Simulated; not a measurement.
# SbAs: one candidate of a structure search, part 3 of 3

The task: take a trial cell of SbAs to zero force and stress.

DFT PBE+D3(BJ), scalar-relativistic, plane waves, PAW. The steps go on from the part before.

### 5 Changed: xc_grid 4

Input file input.yaml:

```yaml
crystal:
  lattice:
    - [3.8224069678, 2.6e-09, 0.0]
    - [-1.9112034862, 3.3103015365, 0.0]
    - [0.0, 0.0, 37.1038538804]
  atoms:
    - { symbol: Sb, position: [0.0, 0.0, 0.1922138216] }
    - { symbol: Sb, position: [0.0, 0.0, 0.3737651214] }
    - { symbol: As, position: [0.3333333333, 0.6666666667, 0.2332016814] }
    - { symbol: As, position: [0.3333333333, 0.6666666667, 0.3327772616] }
  periodic: [true, true, false]
basis:
  ecutwfc: 420
  xc_grid: 4
kpoints:
  mp_grid: { grid: [12, 12, 1] }
hamiltonian:
  xc: pbe
  dispersion: d3bj
scf:
  occupations: { method: gaussian, width: 0.02 }
output:
  forces: true
  eigenvalues: true
  stress: true
```

On the command line:

```sh
$ dft run input.yaml --threads 1 --pin off --max-ram 2048MiB --backend cpu --events-out ev --progress --plain --runs-dir out
```

The program printed:

```text
Warning: RAYON_NUM_THREADS=1 ignored (pool sized by the plan → 1); use --threads N
Engine: dft, x86_64-unknown-linux-gnu
Pseudopotentials: kind: paw
Pseudopotential: Sb, paw, valence charge 15, recommended cutoff 420 eV (normal), Sb.paw
Pseudopotential: As, paw, valence charge 15, recommended cutoff 420 eV (normal), As.paw
Functional definition: PBE
  parameter kappa = 0.804
  parameter beta = 0.06672455060314922
  exchange = pbe_x(kappa = kappa, mu = beta*pi^2/3)
  correlation = pbe_c(beta = beta)
Crystal: 4 atoms, lattice volume = 469.487 Å³
Basis set: ecut = 420 eV, 9185 PW (Γ), exchange–correlation on 108×108×1000 points (64 copies of the dense FFT grid, shifted against one another)
Bands: 36, of which v1, the nominal top of the filled ones, is band 30 counted from 1 (29 counted from 0)
Symmetry: 12 space group operations
Space group: P-6m2 (ITA 187), of the structure as read, at distance tolerance 7.8e-5 Å
k-points: 19 of 144 (time reversal used)
Non-local potential: Sb, projectors of the file, l = 0: 2, l = 1: 2, l = 2: 2, l = 3: 2
Non-local potential: As, projectors of the file, l = 0: 2, l = 1: 2, l = 2: 3, l = 3: 1
PAW form: soft (Blöchl's): semilocal exchange-correlation on the pseudo side does not see the compensation charge
PAW one-centre angular grid: Sb, 590 points (default); XC on 64 Gauss nodes
PAW one-centre angular grid: As, 590 points (default); XC on 64 Gauss nodes
Initial density: superposition of atomic densities (neutral atoms: chi_scale 0, normalization atom), corrected by the library's trained network
Initial wavefunctions: pseudopotential atomic-orbital guess
Functional: x = pbe(κ = 0.804, μ = 0.2195149727645171), c = pbe(β = 0.06672455060314922)
SCF iter   1: F=—  HF=-22682.127870 eV  |F-HF|=—  |Δ(HF+E_count)|=         —  Δρ=1.18e-3  dr2=6.65e-2  ethr=1.77e-3  ⟨swp⟩=13.4  Hψ=3973  notcnv=0
preconditioner: auto → Resta (q_TF=auto, 1.936 Å⁻¹)  ε∞=1.9  [insulator: Δε(μ)=1.071 eV  Ē_g=8.015 eV  σ=0.020 eV  W_gap=1.00  n_scr=52 (ndim 8)  ℏωp=7.7 eV  f_vac=0.708  D(μ)=0.00/eV (n_scr^D=0)  ε∞_Penn≈1.9  vacuum switching on, ρ_ref=4.7e-3 e/Å³]
SCF iter   2: F=—  HF=-22682.133078 eV  |F-HF|=—  |Δ(HF+E_count)|=   5.21e-3  Δρ=1.79e-3  dr2=1.36e-1  ethr=1.11e-4  ⟨swp⟩=4.8  Hψ=1604  notcnv=0  defer=30
SCF iter   3: F=—  HF=-22682.118116 eV  |F-HF|=—  |Δ(HF+E_count)|=   1.50e-2  Δρ=3.58e-4  dr2=1.14e-3  ethr=1.11e-4  ⟨swp⟩=3.1  Hψ=917  notcnv=0  defer=30
SCF iter   4: F=—  HF=-22682.119172 eV  |F-HF|=—  |Δ(HF+E_count)|=   1.06e-3  Δρ=2.18e-4  dr2=2.30e-4  ethr=1.90e-6  ⟨swp⟩=3.3  Hψ=1519  notcnv=0  defer=30
SCF iter   5: F=—  HF=-22682.119070 eV  |F-HF|=—  |Δ(HF+E_count)|=   1.02e-4  Δρ=8.64e-5  dr2=3.76e-5  ethr=3.84e-7  ⟨swp⟩=2.1  Hψ=1241  notcnv=0  defer=30
SCF iter   6: F=—  HF=-22682.119063 eV  |F-HF|=—  |Δ(HF+E_count)|=   6.63e-6  Δρ=5.28e-5  dr2=1.98e-5  ethr=6.26e-8  ⟨swp⟩=3.0  Hψ=1258  notcnv=0  defer=30
SCF iter   7: F=—  HF=-22682.119058 eV  |F-HF|=—  |Δ(HF+E_count)|=   5.13e-6  Δρ=1.84e-5  dr2=2.16e-6  ethr=3.30e-8  ⟨swp⟩=2.3  Hψ=1004  notcnv=0  defer=30
SCF iter   8: F=—  HF=-22682.119058 eV  |F-HF|=—  |Δ(HF+E_count)|=   3.88e-7  Δρ=3.38e-6  dr2=1.08e-7  ethr=3.60e-9  ⟨swp⟩=2.3  Hψ=1077  notcnv=0  defer=30
SCF iter   9: F=-22682.119058 eV  HF=-22682.119058 eV  |F-HF|=4.37e-11  |Δ(HF+E_count)|=   8.52e-9  Δρ=7.42e-7  dr2=2.64e-9  ethr=1.67e-10  ⟨swp⟩=14.4  Hψ=3163  notcnv=0
SCF 1 converged in 9 iterations: F = -22682.119058 eV  dr2 = 2.64e-9
SCF converged after 9 iterations
Free energy (F): -22682.119058 eV
Harris-Foulkes:  -22682.119058 eV  (|F-HF|=4.37e-11)
Internal energy: -22682.119058 eV  (E = F + TS)
E sigma→0 (E₀):  -22682.119058 eV
Fermi energy:    -4.315794 eV
--- Per-component energies (eV) ---
  E_band       = -1661.579364
  E_kinetic    = 617.851622
  E_local      = -165144.205342  (includes V_loc(G=0)·N_el)
  E_nonlocal   = -617.129932
  E_hartree    = 82176.718745
  E_xc         = -434.079155
  E_vxc        = -348.949989  (∫ρ·V_xc dr)
  E_paw        = -12819.685388  (= ΣΔE_a)
  E_vpaw       = -522.578355  (= ΣTr[D̂ρ^β])
  E_aug_tail   = 0.000013  (compensation charges beyond the density's cutoff)
  E_ewald      = 73539.492381
  E_disp       = -1.082002  (pairwise vdW)
  E_smearing   = -0.000000  (= −TS)
  E_closure    = 0.000000  (closes the sum)
  Σ components = -22682.119058   (vs F -22682.119058, Δ=0.00e0)
--- Forces (eV/Å), atoms counted from 1 ---
  atom   1  Sb     0.00000000    -0.00000000     0.00021522
  atom   2  Sb     0.00000000    -0.00000000    -0.00021522
  atom   3  As     0.00000000     0.00000000    -0.00020914
  atom   4  As     0.00000000     0.00000000     0.00020914
  max |Σ_I F_I| component: 5.09e-17 eV/Å
--- 2D stress c σ (N/m, compression-positive) ---
        0.001008      -0.000000       0.000000
       -0.000000       0.001008       0.000000
        0.000000       0.000000       0.000000
  P = ½ c Tr σ = 0.0010 N/m
--- Band table (eV; the first three rows and the last of 19) ---
  k-point 0: bands = ["-39.9335", "-39.9335", "-39.9334", "-39.9334", "-39.9149", "-39.9149", "-39.9146", "-39.9146", "-39.9063", "-39.9049", "-33.4181", "-33.4181", "-33.4181", "-33.4181", "-33.3454", "-33.3454", "-33.3454", "-33.3454", "-33.3278", "-33.3278", "-17.4385", "-17.3697", "-11.9192", "-11.5755", "-6.1593", "-5.0150", "-4.9269", "-4.9269", "-4.8548", "-4.8548", "-3.1984", "-2.7389", "-1.6028", "-1.6028", "-1.5185", "-1.5185"]
  k-point 1: bands = ["-39.9334", "-39.9334", "-39.9333", "-39.9333", "-39.9150", "-39.9149", "-39.9147", "-39.9146", "-39.9062", "-39.9049", "-33.4183", "-33.4183", "-33.4168", "-33.4168", "-33.3462", "-33.3461", "-33.3456", "-33.3456", "-33.3271", "-33.3271", "-17.3561", "-17.2866", "-11.8983", "-11.5642", "-6.1351", "-5.7152", "-5.6492", "-5.1068", "-5.0367", "-4.9229", "-2.6181", "-2.2866", "-1.7980 (-1.7980°)", "-1.5959", "-1.4403", "-1.3431"]
  k-point 2: bands = ["-39.9334", "-39.9333", "-39.9329", "-39.9328", "-39.9151", "-39.9149", "-39.9147", "-39.9146", "-39.9060", "-39.9046", "-33.4189", "-33.4189", "-33.4133", "-33.4133", "-33.3481", "-33.3481", "-33.3460", "-33.3460", "-33.3251", "-33.3251", "-17.1121", "-17.0405", "-11.8698", "-11.5696", "-6.9896", "-6.8041", "-5.9657", "-5.5135", "-5.4468", "-4.8988", "-2.9067", "-2.6382", "-1.3444 (-1.3444°)", "-1.1360", "-1.0001", "-0.9584"]
  k-point 18: bands = ["-39.9320", "-39.9319", "-39.9319", "-39.9318", "-39.9154", "-39.9151", "-39.9150", "-39.9147", "-39.9048", "-39.9035", "-33.4122", "-33.4122", "-33.4064", "-33.4064", "-33.3537", "-33.3537", "-33.3515", "-33.3515", "-33.3162", "-33.3162", "-14.8919", "-14.7482", "-13.3925", "-13.3828", "-8.9121", "-8.8427", "-7.4338", "-6.7453", "-6.6874", "-6.5895", "-3.5217", "-3.0887", "-1.6614", "-0.9196", "-0.6509", "-0.1346"]
  ° read free of the cell's end (the report's vacuum.weakly_bound_levels)
```

Run time: 28 s. Hardware: 1 thread of Intel Xeon Platinum 8488C (Sapphire Rapids), shared host; peak memory 1.1 GiB.

```tsv
run	ending	energy change	gap (eV)	force (eV/Å)	cycles	time
step 4	converged	0	1.08	0.00	-	3.5 min
variant	converged	0.0 meV/atom	1.08	0.00	9	28 s
```

Changing the numerical grids leaves the energy as it was (0.0 meV/atom).

### 6 Results

This closing draws on all 3 parts. Changes of volume or cell count from the first structure of part 1.

| quantity | value |
| --- | --- |
| symmetry at the end (tolerance 0.02 Å) | layer group p-6m2 (No. 78) |
| relaxed cell | a = 3.822 Å, b = 3.822 Å, γ = 120.0° |
| area | 3.16 Å²/atom |
| thickness between outermost nuclei | 6.74 Å |
| energy over the elements | +0.22 eV/atom |
| gap on the mesh | 1.08 eV |

In words: The layer group p-6m2 (No. 78) is kept, and the area per atom shrinks by 17.5 % from the first guess. The formation energy is positive, so the separate elements lie lower. No finished test with a distortion of lower symmetry is shown, so the end may be a saddle point. These runs have no spin-orbit coupling; with Sb it would split and shift bands.
